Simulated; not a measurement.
## InAg: the effect of functional

InAg:

```
In Ag
1.0
     3.48773    0.00000    0.00000
     0.00000    3.48773    0.00000
     0.00000    0.00000    3.48773
In Ag
1 1
Cartesian
  1.7439 1.7439 1.7439
  0.0000 0.0000 0.0000
```

The cell comes from a database or a generator and needn't be the stable form of this composition.

The cell isn't the ideal one: volume scaled by 1.02.

Alike in all runs:

- Program: an electronic-structure code
- Task: single point
- Potentials or basis: all-electron LAPW, scalar-relativistic
- Cutoff: 216 eV (chosen from the basis error)
- Basis error allowed: 0.001 eV/atom
- k mesh: 8 × 8 × 8
- Occupations: fermi-dirac, width 0.05 eV
- Spin: no spin polarisation

One run gave: pressure -1.6 GPa. Which functional did it use?
A. PBEsol
B. LDA
C. r2SCAN

C.

```csv
functional,pressure (GPa)
LDA,-6.3
PBEsol,-3.6
r2SCAN,-1.6
```

Wall-clock times with 2 atoms in the input: LDA single point, 12 s; PBEsol single point, 13 s; r2SCAN single point, 22 s. They ran on one thread of Intel Xeon at 2.7 GHz. Each time covers all that its run computed. The hosts were shared, and the program was a development build.
